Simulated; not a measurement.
# Li3In2: a trial structure relaxed, part 2 of 2

Aim: relax Li3In2 from this start, structure reported for this formula (R-3m, No. 166), and see where it ends.

DFT PBE, scalar-relativistic, plane waves, PAW. Earlier steps stand in the parts before.

## (4) A run with other settings

input.yaml reads:

```yaml
crystal:
  lattice:
    - [1.90709201, 1.10106008, 3.91287218]
    - [-1.90709201, 1.10106008, 3.91287218]
    - [0.0, -2.20212016, 3.91287218]
  atoms:
    - { symbol: Li, position: [0.0, 0.0, 0.0] }
    - { symbol: Li, position: [0.4043176487, 0.4043176487, 0.4043176487] }
    - { symbol: Li, position: [0.5956823513, 0.5956823513, 0.5956823513] }
    - { symbol: In, position: [0.791417294, 0.791417294, 0.791417294] }
    - { symbol: In, position: [0.208582706, 0.208582706, 0.208582706] }
basis:
  ecutwfc: 420
kpoints:
  mp_grid: { grid: [12, 12, 12] }
hamiltonian:
  xc: pbe
scf:
  occupations: { method: gaussian, width: 0.1 }
  max_iter: 100
output:
  forces: true
  eigenvalues: true
  stress: true
```

Started as:

```bash
dft run input.yaml --threads 1 --pin off --max-ram 2560MiB --backend cpu --events-out ev --progress --plain --runs-dir out
```

What it wrote (excerpt; [...] marks lines left out):

```text
Warning: RAYON_NUM_THREADS=1 ignored (pool sized by the plan → 1); use --threads N
[...]
Pseudopotentials: kind: paw
Pseudopotential: Li, paw, valence charge 3, recommended cutoff 420 eV (normal), Li.paw
Pseudopotential: In, paw, valence charge 13, recommended cutoff 420 eV (normal), In.paw
Functional definition: PBE
[...]
Crystal: 5 atoms, lattice volume = 49.298 Å³
Basis set: ecut = 420 eV, 985 PW (Γ), exchange–correlation on 64×64×64 points (8 copies of the dense FFT grid, shifted against one another)
Bands: 23, of which v1, the nominal top of the filled ones, is band 18 counted from 1 (17 counted from 0)
Symmetry: 12 space group operations
Space group: R-3m (ITA 166), of the structure as read, at distance tolerance 3.7e-5 Å
k-points: 189 of 1728
[...]
SCF iter   1: F=—  HF=-11803.903139 eV  |F-HF|=—  |Δ(HF+E_count)|=         —  Δρ=6.19e-3  dr2=1.28e-2  ethr=1.77e-3  ⟨swp⟩=7.6  Hψ=25145  notcnv=0
[...]
SCF iter   6: F=-11803.898580 eV  HF=-11803.898580 eV  |F-HF|=1.03e-8  |Δ(HF+E_count)|=   2.69e-8  Δρ=5.43e-6  dr2=1.78e-8  ethr=2.86e-10  ⟨swp⟩=8.7  Hψ=21544  notcnv=0
[...]
SCF converged after 6 iterations
Free energy (F): -11803.898580 eV
[...]
E sigma→0 (E₀):  -11803.896645 eV
Entropy (-TS):   -0.003871 eV (-0.774 meV/atom)
Fermi energy:    15.445118 eV
[...]
--- Forces (eV/Å), atoms counted from 1 ---
  atom   1  Li     0.00000000    -0.00000000     0.00000000
  atom   2  Li    -0.00000000    -0.00000000    -0.09616097
  atom   3  Li     0.00000000     0.00000000     0.09616097
  atom   4  In    -0.00000000     0.00000000    -2.99869099
  atom   5  In     0.00000000    -0.00000000     2.99869099
[...]
--- Stress (GPa, compression-positive) ---
       98.137347      -0.000000       0.000000
       -0.000000      98.137347       0.000000
        0.000000       0.000000      80.304144
  P = ⅓ Tr σ = 92.1929 GPa (921.929 kbar)
--- Band table (eV; the first three rows and the last of 189) ---
[... band rows left out ...]
[...]
```

It took 12 s on 1 thread of Arm Neoverse V2, shared host; peak memory 0.44 GiB.

## (5) Can this result be trusted?

The program finished normally. It gives a pressure of 92 GPa and a largest force of 3.0 eV/Å, far from the sound run.

All distances are much too short, so cores begin to overlap. The shortest distance in the input is 2.25 Å, between atoms 2 (Li) and 3 (Li).

What to do: restore the intended size.

| run | ending | energy change | pressure (GPa) | gap (eV) | force (eV/Å) | cycles | time |
| --- | --- | --- | --- | --- | --- | --- | --- |
| step 3 | converged | 0 | 0.0 | 0.00 | 0.00 | - | 2.4 min |
| altered | converged | +1.48 eV/atom | 92.2 | 0.00 | 3.00 | 6 | 12 s |

Changing the structure moves the energy by +1.48 eV/atom, and the pressure goes from 0.0 to 92.2 GPa and the largest force goes from 0.00 to 3.00 eV/Å.

## (6) Results

This closing draws on all 2 parts. Changes of volume or cell count from the first structure of part 1.

Formation energies count from the elements, computed with the same settings in runs not shown here.

```
                          quantity                                                                        value
               cell (conventional)  a = 4.768 Å, b = 4.768 Å, c = 14.673 Å, α = 90.00°, β = 90.00°, γ = 120.00°
                       space group                                                               R-3m (No. 166)
                            volume                                                                19.26 Å³/atom
                   gap on the mesh                                                                 none (metal)
formation energy from the elements                                                               -0.310 eV/atom
```

The space group stayed R-3m, and from the first guess the volume went from 19.18 to 19.26 Å³/atom. With -0.31 eV/atom it lies under the elements, which doesn't yet make it stable against other compounds of them.
